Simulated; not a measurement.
# Re: stress in a strained cell

Aim: deform Re (zz strain of +1 %) and compute stress, forces and field gradients with LAPW, PAW and all-electron datasets made for the crystal.

Computed with an electronic-structure code (DFT PBE, scalar-relativistic, unless a step's input says otherwise).

**1. Starting point**

Symmetry: Fm-3m, No. 225, cubic system. The conventional cell has a = 3.950 Å, b = 3.950 Å, c = 3.950 Å, α = 90.00°, β = 90.00°, γ = 90.00°. Re (site symmetry m-3m) has 12 Re at 2.79 Å as nearest neighbours.

As a file:

```
CELL_PARAMETERS angstrom
0.00000 1.97500 1.97500
1.97500 0.00000 1.97500
1.97500 1.97500 0.00000
ATOMIC_POSITIONS crystal
Re 0.00000 0.00000 0.00000
```

**2. The deformed structure**

Space group Fm-3m before, I4/mmm after.

**3. All-electron LAPW**

Input file input.yaml:

```yaml
crystal:
  lattice:
    - [0.0, 1.975, 1.99475]
    - [1.975, 0.0, 1.99475]
    - [1.975, 1.975, 0.0]
  atoms:
    - { symbol: Re, position: [0.0, 0.0, 0.0] }
kpoints:
  mp_grid: { grid: [14, 14, 14] }
  band_path:
    path:
      - [0.0, 0.0, 0.0]
      - [0.0, 0.5, 0.5]
      - [0.25, 0.75, 0.5]
      - [0.0, 0.5, 0.0]
      - [0.0, 0.0, 0.0]
      - [0.5, 0.5, 0.0]
      - [0.3725370062, 0.6274629938, 0.0]
      - [-0.3725370062, 0.3725370062, 0.0]
      - [0.0, 0.0, 0.0]
    npoints: 5
scf:
  occupations: { method: fermi_dirac, width: 0.03 }
hamiltonian:
  xc: pbe
  pseudopotentials: { kind: all_electron, lapw: { basis_error: 0.001 } }
output:
  forces: true
  stress: true
  eigenvalues: true
```

Started as:

```bash
$ dft run input.yaml --threads 1 --pin off --max-ram 3072MiB --backend cpu --events-out ev --progress --plain --runs-dir out
```

What it wrote, cut to the lines that bear on the results:

```text
LAPW: plane waves up to 8.373 Å⁻¹, error target 1.0e-3 eV per atom; small_component_spin mean_spin; Re in spheres of 1.397 Å, 39 of its electrons in bands, Dirac shells []
[...]
Pseudopotentials: kind: all_electron
Pseudopotential: Re, LAPW, valence charge 39, Koelling and Harmon's equation, gaussian nucleus
Functional definition: PBE
[...]
Crystal: 1 atoms, lattice volume = 15.562 Å³
Basis set: ecut = 267.10787835929426 eV, 169 PW (Γ), exchange–correlation at level 2
Bands: 24, of which v1, the nominal top of the filled ones, is band 20 counted from 1 (19 counted from 0)
Symmetry: 16 space group operations
Space group: I4/mmm (ITA 139), of the structure as read, at distance tolerance 2.5e-5 Å
k-points: 244 of 2744
[...]
SCF iter   1: F=—  HF=-454153.073672 eV  |F-HF|=—  |Δ(HF+E_count)|=         —  Δρ=3.03e-2  dr2=6.95e-2  ethr=1.77e-4  ⟨swp⟩=2.9  Hψ=37070  notcnv=0
[...]
the basis was enlarged: its passes take 270.8 KiB over the memory plan, 1 of 1 planned eigensolver slots
[...]
SCF iter   8: F=-454152.871850 eV  HF=-454152.871850 eV  |F-HF|=6.93e-9  |Δ(HF+E_count)|=   1.57e-7  Δρ=1.97e-5  dr2=4.81e-8  ethr=2.86e-9  ⟨swp⟩=2.0  Hψ=16996  notcnv=0
[...]
NSCF: frozen V_eff on 41 k-points
SCF converged after 8 iterations
Free energy (F): -454152.871850 eV
[...]
E sigma→0 (E₀):  -454152.869784 eV
Entropy (-TS):   -0.004131 eV (-4.131 meV/atom)
Fermi energy:    29.159309 eV
[...]
--- Forces (eV/Å), atoms counted from 1 ---
  atom   1  Re     0.00000000     0.00000000     0.00000000
[...]
--- Stress (GPa, compression-positive) ---
      -11.490607       0.000000       0.000000
        0.000000     -11.490607       0.000000
        0.000000       0.000000     -13.465600
  P = ⅓ Tr σ = -12.1489 GPa (-121.489 kbar)
--- Band table (eV; the first three rows and the last of 244) ---
  k-point 0: bands = ["-220.6779", "-220.6739", "-220.6593", "-220.6580", "-220.6580", "-50.9033", "-12.2604", "-12.2587", "-12.2587", "-8.0668", "-8.0668", "-8.0646", "-8.0520", "-8.0356", "-8.0338", "-8.0338", "19.4224", "27.3219", "27.4611", "27.4611", "30.2675", "30.4517", "42.1886", "47.2557"]
[...]
```

It took 28 s on 1 thread of Arm Neoverse V2, shared host; peak memory 0.46 GiB.

This run gives: pressure -12.15 GPa; no gap.

**4. PAW on the default files**

Input file input.yaml:

```yaml
crystal:
  lattice:
    - [0.0, 1.975, 1.99475]
    - [1.975, 0.0, 1.99475]
    - [1.975, 1.975, 0.0]
  atoms:
    - { symbol: Re, position: [0.0, 0.0, 0.0] }
kpoints:
  mp_grid: { grid: [14, 14, 14] }
scf:
  occupations: { method: fermi_dirac, width: 0.03 }
hamiltonian:
  xc: pbe
  pseudopotentials: { kind: paw }
output:
  forces: true
  stress: true
  eigenvalues: true
  efg: { contact_densities: true }
```

Started as:

```bash
$ dft run input.yaml --threads 1 --pin off --max-ram 3072MiB --backend cpu --events-out ev --progress --plain --runs-dir out
```

What it wrote, cut to the lines that bear on the results:

```text
Re: output.efg is read without spin–orbit coupling, which moves field gradients at and beside such atoms by some per cent and up to a factor of two; PAW files take it under magnetization.noncollinear and magnetization.spin_orbit
[...]
Pseudopotentials: kind: paw
Pseudopotential: Re, paw, valence charge 15, recommended cutoff 420 eV (normal)
[... 1 set-up line as earlier in the session ...]
[...]
Crystal: 1 atoms, lattice volume = 15.562 Å³
Basis set: ecut = 420 eV, 315 PW (Γ), exchange–correlation on 40×40×40 points (8 copies of the dense FFT grid, shifted against one another)
Bands: 12, of which v1, the nominal top of the filled ones, is band 8 counted from 1 (7 counted from 0)
[... 2 set-up lines as earlier in the session ...]
k-points: 244 of 2744
[...]
SCF converged after 6 iterations
Free energy (F): -10867.985421 eV
[...]
E sigma→0 (E₀):  -10867.983356 eV
Entropy (-TS):   -0.004128 eV (-4.128 meV/atom)
Fermi energy:    22.709055 eV
[...]
--- Forces (eV/Å), atoms counted from 1 ---
  atom   1  Re     0.00000000     0.00000000     0.00000000
[...]
--- Stress (GPa, compression-positive) ---
      -11.615090       0.000000       0.000000
        0.000000     -11.615090      -0.000000
        0.000000       0.000000     -13.586180
  P = ⅓ Tr σ = -12.2721 GPa (-122.721 kbar)
--- PAW observables at the nuclei: V_zz in 10²¹ V/m², potentials from the cell's mean, atoms counted from 1 ---
  atom   1  Re V_zz =    -0.995895   η = 0.0000   by run symmetry: allowed
            electrostatic potential = -15142.080680 V   contact ρ = 9543518.216666 e/Å³
--- Band table (eV; the first three rows and the last of 244) ---
  k-point 0: bands = ["-57.3468", "-18.7066", "-18.7049", "-18.7049", "12.9734", "20.8714", "21.0107", "21.0107", "23.8169", "24.0010", "35.7418", "40.8092"]
[...]
```

Wall time 3.1 s (1 thread of Arm Neoverse V2, shared host); peak memory 0.36 GiB.

This run gives: pressure -12.27 GPa; no gap; Vzz Re -1.00 (η = 0.00) (10²¹ V/m²).

**5. All-electron PAW on datasets made for the crystal**

Edit input.yaml of step 4 so:

```diff
@@ -13,3 +13,3 @@
   xc: pbe
-  pseudopotentials: { kind: paw }
+  pseudopotentials: { kind: all_electron, datasets: crystal }
 output:
```

Started as:

```bash
$ dft run input.yaml --threads 1 --pin off --max-ram 3072MiB --backend cpu --events-out ev --progress --plain --runs-dir out
```

What it wrote, cut to the lines that bear on the results:

```text
[...]
Re: output.efg is read without spin–orbit coupling, which moves field gradients at and beside such atoms by some per cent and up to a factor of two; PAW files take it under magnetization.noncollinear and magnetization.spin_orbit
[...]
[... 1 set-up line as earlier in the session ...]
Pseudopotential: Re, paw, valence charge 29, recommended cutoff 260 eV (normal), Koelling and Harmon's equation, gaussian nucleus
[... 1 set-up line as earlier in the session ...]
[...]
Crystal: 1 atoms, lattice volume = 15.562 Å³
Basis set: ecut = 260 eV, 153 PW (Γ), exchange–correlation on 30×30×30 points (8 copies of the dense FFT grid, shifted against one another)
Bands: 12, of which v1, the nominal top of the filled ones, is band 8 counted from 1 (7 counted from 0)
[... 2 set-up lines as earlier in the session ...]
k-points: 244 of 2744
[...]
Fermi energy:    29.159351 eV
[...]
  The terms above E_closure are by the made datasets' own strengths, without shells solved beside the bands.
--- Forces (eV/Å), atoms counted from 1 ---
  atom   1  Re     0.00000000     0.00000000     0.00000000
[...]
--- Stress (GPa, compression-positive) ---
      -11.492236       0.000000       0.000000
        0.000000     -11.492236       0.000000
        0.000000       0.000000     -13.468418
  P = ⅓ Tr σ = -12.1510 GPa (-121.510 kbar)
  It holds what live shells' own plane waves past their cutoff add
--- PAW observables at the nuclei: V_zz in 10²¹ V/m², potentials from the cell's mean, atoms counted from 1 ---
  atom   1  Re V_zz =    -0.974091   η = 0.0000   by run symmetry: allowed
            electrostatic potential = -15142.036854 V   contact ρ = 9538624.525481 e/Å³
--- Band table (eV; the first three rows and the last of 244) ---
  k-point 0: bands = ["-50.9032", "-12.2604", "-12.2586", "-12.2586", "19.4224", "27.3218", "27.4611", "27.4611", "30.2675", "30.4518"]
[...]
```

It took 18 s on 1 thread of Arm Neoverse V2, shared host; peak memory 0.65 GiB.

In short: pressure -12.15 GPa; no gap; Vzz Re -0.97 (η = 0.00) (10²¹ V/m²).

**6. Stress and forces compared**

Stress (GPa, compression positive):

```tsv
method	xx	yy	zz	yz	xz	xy
LAPW	-11.49	-11.49	-13.47	0.00	0.00	0.00
PAW	-11.62	-11.62	-13.59	0.00	0.00	0.00
crystal datasets	-11.49	-11.49	-13.47	0.00	0.00	0.00
```

```
          method  pressure (GPa)  Vzz Re (10²¹ V/m²)  SCF cycles, all passes
            LAPW          -12.15                   –                       8
             PAW          -12.27               -1.00                       6
crystal datasets          -12.15               -0.97                       7
```

**7. Summary of results**

| quantity | value |
| --- | --- |
| pressure | LAPW -12.15, PAW -12.27, crystal datasets -12.15 GPa |
| largest shear or deviatoric stress (LAPW) | 1.32 GPa |

In words: The largest part of the stress beyond the pressure is 1.32 GPa in size, in the zz component. No run of the undeformed cell stands beside it, so the pressure holds what the given cell had before the change. PAW: stress within 0.12 GPa of LAPW. Crystal datasets: stress within 0.01 GPa of LAPW. Spin-orbit coupling is left out, though the cell holds Re; in elements this heavy it can shift bands and gaps by tenths of an eV.
